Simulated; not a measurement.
# Rb: biaxial against axial strain, part 2 of 3

The task, for Rb: strain the cell in the xy plane and along z independently.

DFT PBE, scalar-relativistic, plane waves, PAW. Earlier steps stand in the parts before.

### Step 13. At p = -0.080, q = 0.040

input.yaml reads:

```yaml
crystal:
  lattice:
    - [-2.58152, 2.58152, 2.91824]
    - [2.58152, -2.58152, 2.91824]
    - [2.58152, 2.58152, -2.91824]
  atoms:
    - { symbol: Rb, position: [0.0, 0.0, 0.0] }
basis:
  ecutwfc: 420
kpoints:
  mp_grid: { grid: [12, 12, 12] }
hamiltonian:
  xc: pbe
scf:
  occupations: { method: gaussian, width: 0.15 }
output:
  forces: true
  stress: true
  eigenvalues: true
```

Launch:

```bash
$ dft run input.yaml --threads 1 --pin off --max-ram 2560MiB --backend cpu --events-out ev --progress --plain --runs-dir out
```

Standard output (excerpt; [...] marks lines left out):

```text
[...]
SCF converged after 6 iterations
Free energy (F): -3267.331592 eV
[...]
E sigma→0 (E₀):  -3267.326199 eV
Entropy (-TS):   -0.010786 eV (-10.786 meV/atom)
Fermi energy:    2.659206 eV
[...]
--- Forces (eV/Å), atoms counted from 1 ---
  atom   1  Rb    -0.00000000     0.00000000     0.00000000
[...]
--- Stress (GPa, compression-positive) ---
        0.600018      -0.000000       0.000000
       -0.000000       0.600018       0.000000
        0.000000       0.000000       0.593720
  P = ⅓ Tr σ = 0.5979 GPa (5.979 kbar)
--- Band table (eV; the first three rows and the last of 163) ---
  k-point 0: bands = ["-26.1789", "-10.2014", "-10.2014", "-10.1996", "0.4683", "6.3120", "6.3120", "6.9484", "7.0572"]
[...]
```

It took 6.8 s on 1 thread of Arm Neoverse V1, shared host; peak memory 0.38 GiB.

### Step 14. At p = -0.040, q = -0.080

Changes to input.yaml since step 13:

```diff
@@ -2,5 +2,5 @@
   lattice:
-    - [-2.58152, 2.58152, 2.91824]
-    - [2.58152, -2.58152, 2.91824]
-    - [2.58152, 2.58152, -2.91824]
+    - [-2.69376, 2.69376, 2.58152]
+    - [2.69376, -2.69376, 2.58152]
+    - [2.69376, 2.69376, -2.58152]
   atoms:
```

Launch:

```bash
$ dft run input.yaml --threads 1 --pin off --max-ram 2560MiB --backend cpu --events-out ev --progress --plain --runs-dir out
```

Standard output (excerpt; [...] marks lines left out):

```text
[...]
SCF converged after 6 iterations
Free energy (F): -3267.319620 eV
[...]
E sigma→0 (E₀):  -3267.314083 eV
Entropy (-TS):   -0.011075 eV (-11.075 meV/atom)
Fermi energy:    2.843863 eV
[...]
--- Forces (eV/Å), atoms counted from 1 ---
  atom   1  Rb    -0.00000000     0.00000000     0.00000000
[...]
--- Stress (GPa, compression-positive) ---
        0.781067       0.000000       0.000000
        0.000000       0.781067      -0.000000
        0.000000       0.000000       0.806834
  P = ⅓ Tr σ = 0.7897 GPa (7.897 kbar)
--- Band table (eV; the first three rows and the last of 163) ---
  k-point 0: bands = ["-25.9802", "-9.9947", "-9.9946", "-9.9946", "0.6034", "6.5289", "6.7814", "6.7814", "7.5924"]
[...]
```

Wall time 6.4 s (1 thread of Arm Neoverse V1, shared host); peak memory 0.38 GiB.

### Step 15. Point p = -0.040, q = 0.000

Changes to input.yaml since step 14:

```diff
@@ -2,5 +2,5 @@
   lattice:
-    - [-2.69376, 2.69376, 2.58152]
-    - [2.69376, -2.69376, 2.58152]
-    - [2.69376, 2.69376, -2.58152]
+    - [-2.69376, 2.69376, 2.806]
+    - [2.69376, -2.69376, 2.806]
+    - [2.69376, 2.69376, -2.806]
   atoms:
```

Launch:

```bash
$ dft run input.yaml --threads 1 --pin off --max-ram 2560MiB --backend cpu --events-out ev --progress --plain --runs-dir out
```

Standard output (excerpt; [...] marks lines left out):

```text
[...]
SCF converged after 6 iterations
Free energy (F): -3267.343158 eV
[...]
E sigma→0 (E₀):  -3267.337631 eV
Entropy (-TS):   -0.011054 eV (-11.054 meV/atom)
Fermi energy:    2.432493 eV
[...]
--- Forces (eV/Å), atoms counted from 1 ---
  atom   1  Rb     0.00000000     0.00000000     0.00000000
[...]
--- Stress (GPa, compression-positive) ---
        0.393012      -0.000000      -0.000000
       -0.000000       0.393012      -0.000000
       -0.000000      -0.000000       0.381620
  P = ⅓ Tr σ = 0.3892 GPa (3.892 kbar)
--- Band table (eV; the first three rows and the last of 163) ---
  k-point 0: bands = ["-26.4161", "-10.4454", "-10.4454", "-10.4450", "0.3116", "6.1457", "6.1457", "6.3624", "7.0704"]
[...]
```

Wall time 7.2 s (1 thread of Arm Neoverse V1, shared host); peak memory 0.39 GiB.

### Step 16. At p = -0.040, q = 0.080

Changes to input.yaml since step 15:

```diff
@@ -2,5 +2,5 @@
   lattice:
-    - [-2.69376, 2.69376, 2.806]
-    - [2.69376, -2.69376, 2.806]
-    - [2.69376, 2.69376, -2.806]
+    - [-2.69376, 2.69376, 3.03048]
+    - [2.69376, -2.69376, 3.03048]
+    - [2.69376, 2.69376, -3.03048]
   atoms:
```

Launch:

```bash
$ dft run input.yaml --threads 1 --pin off --max-ram 2560MiB --backend cpu --events-out ev --progress --plain --runs-dir out
```

Standard output (excerpt; [...] marks lines left out):

```text
Warning: RAYON_NUM_THREADS=1 ignored (pool sized by the plan → 1); use --threads N
[...]
Pseudopotentials: kind: paw
Pseudopotential: Rb, paw, valence charge 9, recommended cutoff 420 eV (normal), Rb.paw
Functional definition: PBE
[...]
Crystal: 1 atoms, lattice volume = 87.961 Å³
Basis set: ecut = 420 eV, 1739 PW (Γ), exchange–correlation on 72×72×72 points (8 copies of the dense FFT grid, shifted against one another)
[...]
Fermi energy:    2.088179 eV
[...]
--- Forces (eV/Å), atoms counted from 1 ---
  atom   1  Rb    -0.00000000     0.00000000     0.00000000
[...]
--- Stress (GPa, compression-positive) ---
        0.110710      -0.000000       0.000000
       -0.000000       0.110710       0.000000
        0.000000       0.000000       0.108726
  P = ⅓ Tr σ = 0.1100 GPa (1.100 kbar)
--- Band table (eV; the first three rows and the last of 163) ---
  k-point 0: bands = ["-26.7964", "-10.8358", "-10.8358", "-10.8350", "0.0700", "5.6534", "5.6534", "6.2154", "6.3462"]
[...]
```

Run time: 7.6 s. Hardware: 1 thread of Arm Neoverse V1, shared host; peak memory 0.41 GiB.

### Step 17. At p = 0.000, q = -0.040

input.yaml reads:

```yaml
crystal:
  lattice:
    - [-2.806, 2.806, 2.69376]
    - [2.806, -2.806, 2.69376]
    - [2.806, 2.806, -2.69376]
  atoms:
    - { symbol: Rb, position: [0.0, 0.0, 0.0] }
basis:
  ecutwfc: 420
kpoints:
  mp_grid: { grid: [12, 12, 12] }
hamiltonian:
  xc: pbe
scf:
  occupations: { method: gaussian, width: 0.15 }
output:
  forces: true
  stress: true
  eigenvalues: true
  write_density: true
  write_potential: true
  elf: true
  volumetric_format: npy
```

Launch:

```bash
$ dft run input.yaml --threads 1 --pin off --max-ram 2560MiB --backend cpu --events-out ev --progress --plain --runs-dir out
```

Standard output:

```text
Warning: RAYON_NUM_THREADS=1 ignored (pool sized by the plan → 1); use --threads N
Engine: dft, aarch64-unknown-linux-gnu
Pseudopotentials: kind: paw
Pseudopotential: Rb, paw, valence charge 9, recommended cutoff 420 eV (normal), Rb.paw
Functional definition: PBE
  parameter kappa = 0.804
  parameter beta = 0.06672455060314922
  exchange = pbe_x(kappa = kappa, mu = beta*pi^2/3)
  correlation = pbe_c(beta = beta)
Crystal: 1 atoms, lattice volume = 84.839 Å³
Basis set: ecut = 420 eV, 1625 PW (Γ), exchange–correlation on 72×72×72 points (8 copies of the dense FFT grid, shifted against one another)
Bands: 9, of which v1, the nominal top of the filled ones, is band 5 counted from 1 (4 counted from 0)
Symmetry: 16 space group operations
Space group: I4/mmm (ITA 139), of the structure as read, at distance tolerance 4.4e-5 Å
k-points: 163 of 1728
Non-local potential: Rb, projectors of the file, l = 0: 3, l = 1: 2, l = 2: 2
PAW form: soft (Blöchl's): semilocal exchange-correlation on the pseudo side does not see the compensation charge
PAW one-centre angular grid: Rb, 110 points (default); XC on 64 Gauss nodes
Initial density: superposition of atomic densities (neutral atoms: chi_scale 0, normalization atom), corrected by the library's trained network
Initial wavefunctions: pseudopotential atomic-orbital guess
Functional: x = pbe(κ = 0.804, μ = 0.2195149727645171), c = pbe(β = 0.06672455060314922)
SCF iter   1: F=—  HF=-3267.348963 eV  |F-HF|=—  |Δ(HF+E_count)|=         —  Δρ=1.49e-4  dr2=2.40e-5  ethr=1.77e-3  ⟨swp⟩=7.2  Hψ=12146  notcnv=0
preconditioner: auto → Kerker (q_TF=auto, 1.877 Å⁻¹)  [metal: Δε(μ)=0.031 eV  Ē_g=3.643 eV  σ=0.150 eV  W_gap=0.12  n_scr=12 (ndim 8)  ℏωp=4.0 eV  f_vac=0.000  D(μ)=0.98/eV (n_scr^D=0)]
SCF iter   2: F=—  HF=-3267.349629 eV  |F-HF|=—  |Δ(HF+E_count)|=   6.65e-4  Δρ=9.40e-5  dr2=7.17e-6  ethr=2.67e-7  ⟨swp⟩=3.2  Hψ=4129  notcnv=0
SCF iter   3: F=—  HF=-3267.349634 eV  |F-HF|=—  |Δ(HF+E_count)|=   5.29e-6  Δρ=3.19e-5  dr2=1.77e-6  ethr=7.97e-8  ⟨swp⟩=2.6  Hψ=2202  notcnv=0
SCF iter   4: F=—  HF=-3267.349636 eV  |F-HF|=—  |Δ(HF+E_count)|=   2.06e-6  Δρ=1.79e-5  dr2=4.28e-7  ethr=1.97e-8  ⟨swp⟩=2.0  Hψ=1764  notcnv=0
iter 5 did not close the SCF: its close was put off for the readings that it lacked (scf_convergence_deferred on its scf_iter line)
SCF iter   5: F=-3267.349636 eV  HF=-3267.349636 eV  |F-HF|=4.23e-9  |Δ(HF+E_count)|=   1.63e-7  Δρ=5.58e-6  dr2=4.78e-8  ethr=4.76e-9  ⟨swp⟩=1.6  Hψ=1529  notcnv=0
SCF iter   6: F=-3267.349636 eV  HF=-3267.349636 eV  |F-HF|=2.84e-10  |Δ(HF+E_count)|=   1.03e-8  Δρ=2.61e-6  dr2=8.91e-9  ethr=5.31e-10  ⟨swp⟩=7.8  Hψ=9954  notcnv=0
SCF 1 converged in 6 iterations: F = -3267.349636 eV  dr2 = 8.91e-9
SCF converged after 6 iterations
Free energy (F): -3267.349636 eV
Harris-Foulkes:  -3267.349636 eV  (|F-HF|=2.84e-10)
Internal energy: -3267.338653 eV  (E = F + TS)
E sigma→0 (E₀):  -3267.344145 eV
Entropy (-TS):   -0.010983 eV (-10.983 meV/atom)
Fermi energy:    2.243538 eV
--- Per-component energies (eV) ---
  E_band       = -115.977261
  E_kinetic    = 190.910861
  E_local      = -694.066796  (includes V_loc(G=0)·N_el)
  E_nonlocal   = 173.648850
  E_hartree    = 192.902473
  E_xc         = -129.355995
  E_vxc        = -135.292683  (∫ρ·V_xc dr)
  E_paw        = -2618.030668  (= ΣΔE_a)
  E_vpaw       = -36.984046  (= ΣTr[D̂ρ^β])
  E_aug_tail   = -0.000001  (compensation charges beyond the density's cutoff)
  E_ewald      = -383.347377
  E_smearing   = -0.010983  (= −TS)
  E_closure    = -0.000000  (closes the sum)
  Σ components = -3267.349636   (vs F -3267.349636, Δ=0.00e0)
--- Forces (eV/Å), atoms counted from 1 ---
  atom   1  Rb    -0.00000000     0.00000000     0.00000000
  max |Σ_I F_I| component: 6.16e-33 eV/Å
--- Stress (GPa, compression-positive) ---
        0.224680       0.000000       0.000000
        0.000000       0.224680       0.000000
        0.000000       0.000000       0.242504
  P = ⅓ Tr σ = 0.2306 GPa (2.306 kbar)
--- Band table (eV; the first three rows and the last of 163) ---
  k-point 0: bands = ["-26.6207", "-10.6555", "-10.6554", "-10.6554", "0.1803", "5.8466", "6.0681", "6.0681", "6.8166"]
  k-point 1: bands = ["-26.6203", "-10.6638", "-10.6580", "-10.6553", "0.2655", "5.7311", "5.9572", "6.1508", "6.6380"]
  k-point 2: bands = ["-26.6193", "-10.6867", "-10.6648", "-10.6549", "0.5152", "5.2886", "5.7022", "6.3962", "6.5468"]
  k-point 162: bands = ["-26.6102", "-10.7449", "-10.7449", "-10.7352", "3.3972", "3.5082", "5.5446", "5.5446", "5.9641"]
```

It took 11 s on 1 thread of Arm Neoverse V1, shared host; peak memory 0.41 GiB.

The maps below are laid out on this run's own conventional cell (a, b, c = 5.612, 5.612, 5.388 Å).

Density in a lattice plane of the grid's cell (edges 5.61 and 5.39 Å, at 0.000 of the third edge), which holds Rb.

Values in e/Å³, 12 rows by 12 columns:
```
2.06 1.77 0.54 0.07 0.02 0.01 0.01 0.01 0.02 0.07 0.54 1.77
0.94 0.60 0.17 0.04 0.02 0.01 0.01 0.01 0.02 0.04 0.17 0.60
0.14 0.10 0.04 0.02 0.01 0.01 0.01 0.01 0.01 0.02 0.04 0.10
0.03 0.02 0.02 0.01 0.01 0.01 0.01 0.01 0.01 0.01 0.02 0.02
0.02 0.01 0.01 0.01 0.01 0.01 0.01 0.01 0.01 0.01 0.01 0.01
0.01 0.01 0.01 0.01 0.01 0.01 0.01 0.01 0.01 0.01 0.01 0.01
0.02 0.01 0.01 0.01 0.01 0.01 0.01 0.01 0.01 0.01 0.01 0.01
0.03 0.02 0.02 0.01 0.01 0.01 0.01 0.01 0.01 0.01 0.02 0.02
0.14 0.10 0.04 0.02 0.01 0.01 0.01 0.01 0.01 0.02 0.04 0.10
0.94 0.60 0.17 0.04 0.02 0.01 0.01 0.01 0.02 0.04 0.17 0.60
2.06 1.77 0.54 0.07 0.02 0.01 0.01 0.01 0.02 0.07 0.54 1.77
0.88 2.03 0.81 0.10 0.02 0.01 0.01 0.01 0.02 0.10 0.81 2.03
```
Columns run along the first of these edges and rows up along the second, over one cell in 12 and 12 even steps from the bottom left corner. Atoms in the plane (fractional): Rb at (0.00, 0.00).

ELF in the same plane.

Ten even steps from ' ' (0.00) to '@' (0.87):
```
::==%%@@@@##--      ::--==--::      --##@@@@%%==
%%%%@@@@%%++::    ..::======::..    ::++%%@@@@@@
@@@@@@%%**--..    ..--==++==--..    ..--**%%@@@@
%%%%##++--..    ..::--++++++--::..    ..--++##%%
====--::..    ..::--==++++++==--::..    ..::--==
....        ....--====++++++====--....        ..
          ..::--====++++++++++====--::..        
........::--======++++======++++======--::......
::::----====++++++++==========++++++++====----::
========++++++++++++==========++++++++++++======
::::----====++++++++==========++++++++====----::
........::--======++++======++++======--::......
          ..::--====++++++++++====--::..        
....        ....--====++++++====--....        ..
====--::..    ..::--==++++++==--::..    ..::--==
%%%%##++--..    ..::--++++++--::..    ..--++##%%
@@@@@@%%**--..    ..--==++==--..    ..--**%%@@@@
%%@@@@@@%%++::    ..::======::..    ::++%%@@@@%%
::==%%@@@@##--      ::--==--::      --##@@@@%%==
  ..##@@@@##--      ::--==--::      --##@@@@##..
```
Columns run along the first of these edges and rows up along the second, over one cell in 24 and 20 even steps from the bottom left corner. Atoms in the plane (fractional): Rb at (0.00, 0.00).

Both are smooth fields of the valence electrons: close to the nuclei they are not physical.

### Step 18. At p = 0.000, q = 0.040

input.yaml reads:

```yaml
crystal:
  lattice:
    - [-2.806, 2.806, 2.91824]
    - [2.806, -2.806, 2.91824]
    - [2.806, 2.806, -2.91824]
  atoms:
    - { symbol: Rb, position: [0.0, 0.0, 0.0] }
basis:
  ecutwfc: 420
kpoints:
  mp_grid: { grid: [12, 12, 12] }
hamiltonian:
  xc: pbe
scf:
  occupations: { method: gaussian, width: 0.15 }
output:
  forces: true
  stress: true
  eigenvalues: true
```

Launch:

```bash
$ dft run input.yaml --threads 1 --pin off --max-ram 2560MiB --backend cpu --events-out ev --progress --plain --runs-dir out
```

Standard output (excerpt; [...] marks lines left out):

```text
[...]
SCF converged after 6 iterations
Free energy (F): -3267.353957 eV
[...]
E sigma→0 (E₀):  -3267.348368 eV
Entropy (-TS):   -0.011179 eV (-11.179 meV/atom)
Fermi energy:    1.897597 eV
[...]
--- Forces (eV/Å), atoms counted from 1 ---
  atom   1  Rb     0.00000000     0.00000000    -0.00000000
[...]
--- Stress (GPa, compression-positive) ---
       -0.018447       0.000000       0.000000
        0.000000      -0.018447      -0.000000
        0.000000       0.000000      -0.025718
  P = ⅓ Tr σ = -0.0209 GPa (-0.209 kbar)
--- Band table (eV; the first three rows and the last of 163) ---
  k-point 0: bands = ["-27.0055", "-11.0489", "-11.0489", "-11.0488", "-0.0571", "5.5112", "5.5112", "5.7026", "6.3603"]
[...]
```

Wall time 7.8 s (1 thread of Arm Neoverse V1, shared host); peak memory 0.41 GiB.

### Step 19. p = 0.040, q = -0.080

Changes to input.yaml since step 18:

```diff
@@ -2,5 +2,5 @@
   lattice:
-    - [-2.806, 2.806, 2.91824]
-    - [2.806, -2.806, 2.91824]
-    - [2.806, 2.806, -2.91824]
+    - [-2.91824, 2.91824, 2.58152]
+    - [2.91824, -2.91824, 2.58152]
+    - [2.91824, 2.91824, -2.58152]
   atoms:
@@ -19 +19,5 @@
   eigenvalues: true
+  write_density: true
+  write_potential: true
+  elf: true
+  volumetric_format: npy
```

Launch:

```bash
$ dft run input.yaml --threads 1 --pin off --max-ram 2560MiB --backend cpu --events-out ev --progress --plain --runs-dir out
```

Standard output (excerpt; [...] marks lines left out):

```text
[...]
SCF converged after 6 iterations
Free energy (F): -3267.351118 eV
[...]
E sigma→0 (E₀):  -3267.346026 eV
Entropy (-TS):   -0.010185 eV (-10.185 meV/atom)
Fermi energy:    2.084905 eV
[...]
--- Forces (eV/Å), atoms counted from 1 ---
  atom   1  Rb    -0.00000000    -0.00000000    -0.00000000
[...]
--- Stress (GPa, compression-positive) ---
        0.073637      -0.000000      -0.000000
       -0.000000       0.073637      -0.000000
       -0.000000      -0.000000       0.197686
  P = ⅓ Tr σ = 0.1150 GPa (1.150 kbar)
--- Band table (eV; the first three rows and the last of 163) ---
  k-point 0: bands = ["-26.7970", "-10.8363", "-10.8363", "-10.8349", "0.0712", "5.3921", "6.0726", "6.0726", "6.2955"]
[...]
```

Run time: 11 s. Hardware: 1 thread of Arm Neoverse V1, shared host; peak memory 0.41 GiB.

The maps below are laid out on this run's own conventional cell (a, b, c = 5.836, 5.836, 5.163 Å).

Density in a lattice plane of the grid's cell (edges 5.84 and 5.16 Å, at 0.000 of the third edge), which holds Rb.

Ten even steps from ' ' (0.01 e/Å³) to '@' (2.03 e/Å³):
```
%%@@@@**::                              ::**@@@@
@@@@**--..                              ..--**@@
++==--..                                  ..--==
....                                          ..
                                                
                                                
                                                
                                                
                                                
                                                
                                                
                                                
                                                
....                                          ..
++==--..                                  ..--==
@@@@**--..                              ..--**@@
%%@@@@**::                              ::**@@@@
==##@@##--..                          ..--##@@##
```
Columns run along the first of these edges and rows up along the second, over one cell in 24 and 18 even steps from the bottom left corner. Atoms in the plane (fractional): Rb at (0.00, 0.00).

ELF in the same plane.

Ten even steps from ' ' (0.01) to '@' (0.87):
```
--++%%@@@@**::    ..::======::..    ::**@@@@%%++
@@@@@@@@%%==..    ..--======--..    ..==%%@@@@@@
@@@@@@%%++::      ::--==++==--::      ::++%%@@@@
%%##**==::      ..::==++++++==::..      ::==**##
--::....      ..::--==++++++==--::..      ....::
            ..::--==++++++++++==--::..          
        ..::--====++++======++++====--::..      
....::::--====++++++++======++++++++====--::::..
------====++++++++++==========++++++++++====----
....::::--====++++++++======++++++++====--::::..
        ..::--====++++======++++====--::..      
            ..::--==++++++++++==--::..          
--::....      ..::--==++++++==--::..      ....::
%%##**==::      ..::==++++++==::..      ::==**##
@@@@@@%%++::      ::--==++==--::      ::++%%@@@@
@@@@@@@@%%==..    ..--======--..    ..==%%@@@@@@
--++%%@@@@**::    ..::======::..    ::**@@@@%%++
  ..##@@@@##::    ..::======::..    ::##@@@@##..
```
Columns run along the first of these edges and rows up along the second, over one cell in 24 and 18 even steps from the bottom left corner. Atoms in the plane (fractional): Rb at (0.00, 0.00).

Both are smooth fields of the valence electrons: close to the nuclei they are not physical.

### Step 20. Point p = 0.040, q = 0.000

input.yaml reads:

```yaml
crystal:
  lattice:
    - [-2.91824, 2.91824, 2.806]
    - [2.91824, -2.91824, 2.806]
    - [2.91824, 2.91824, -2.806]
  atoms:
    - { symbol: Rb, position: [0.0, 0.0, 0.0] }
basis:
  ecutwfc: 420
kpoints:
  mp_grid: { grid: [12, 12, 12] }
hamiltonian:
  xc: pbe
scf:
  occupations: { method: gaussian, width: 0.15 }
output:
  forces: true
  stress: true
  eigenvalues: true
```

Launch:

```bash
$ dft run input.yaml --threads 1 --pin off --max-ram 2560MiB --backend cpu --events-out ev --progress --plain --runs-dir out
```

Standard output (excerpt; [...] marks lines left out):

```text
[...]
SCF converged after 6 iterations
Free energy (F): -3267.352290 eV
[...]
E sigma→0 (E₀):  -3267.346687 eV
Entropy (-TS):   -0.011207 eV (-11.207 meV/atom)
Fermi energy:    1.738475 eV
[...]
--- Forces (eV/Å), atoms counted from 1 ---
  atom   1  Rb     0.00000000     0.00000000     0.00000000
[...]
--- Stress (GPa, compression-positive) ---
       -0.122746      -0.000000      -0.000000
       -0.000000      -0.122746       0.000000
       -0.000000       0.000000      -0.111387
  P = ⅓ Tr σ = -0.1190 GPa (-1.190 kbar)
--- Band table (eV; the first three rows and the last of 163) ---
  k-point 0: bands = ["-27.1865", "-11.2330", "-11.2330", "-11.2329", "-0.1644", "5.2484", "5.4441", "5.4441", "6.1381"]
[...]
```

It took 7.8 s on 1 thread of Arm Neoverse V1, shared host; peak memory 0.42 GiB.

### Step 21. Point p = 0.040, q = 0.080

Changes to input.yaml since step 20:

```diff
@@ -2,5 +2,5 @@
   lattice:
-    - [-2.91824, 2.91824, 2.806]
-    - [2.91824, -2.91824, 2.806]
-    - [2.91824, 2.91824, -2.806]
+    - [-2.91824, 2.91824, 3.03048]
+    - [2.91824, -2.91824, 3.03048]
+    - [2.91824, 2.91824, -3.03048]
   atoms:
```

Launch:

```bash
$ dft run input.yaml --threads 1 --pin off --max-ram 2560MiB --backend cpu --events-out ev --progress --plain --runs-dir out
```

Standard output (excerpt; [...] marks lines left out):

```text
[...]
SCF converged after 6 iterations
Free energy (F): -3267.342751 eV
[...]
E sigma→0 (E₀):  -3267.336992 eV
Entropy (-TS):   -0.011518 eV (-11.518 meV/atom)
Fermi energy:    1.446522 eV
[...]
--- Forces (eV/Å), atoms counted from 1 ---
  atom   1  Rb     0.00000000     0.00000000     0.00000000
[...]
--- Stress (GPa, compression-positive) ---
       -0.270539      -0.000000      -0.000000
       -0.000000      -0.270539       0.000000
       -0.000000       0.000000      -0.274259
  P = ⅓ Tr σ = -0.2718 GPa (-2.718 kbar)
--- Band table (eV; the first three rows and the last of 163) ---
  k-point 0: bands = ["-27.5264", "-11.5778", "-11.5777", "-11.5777", "-0.3587", "4.9537", "4.9537", "5.1238", "5.7377"]
[...]
```

Run time: 8.2 s. Hardware: 1 thread of Arm Neoverse V1, shared host; peak memory 0.43 GiB.

[end of part 2 of 3]
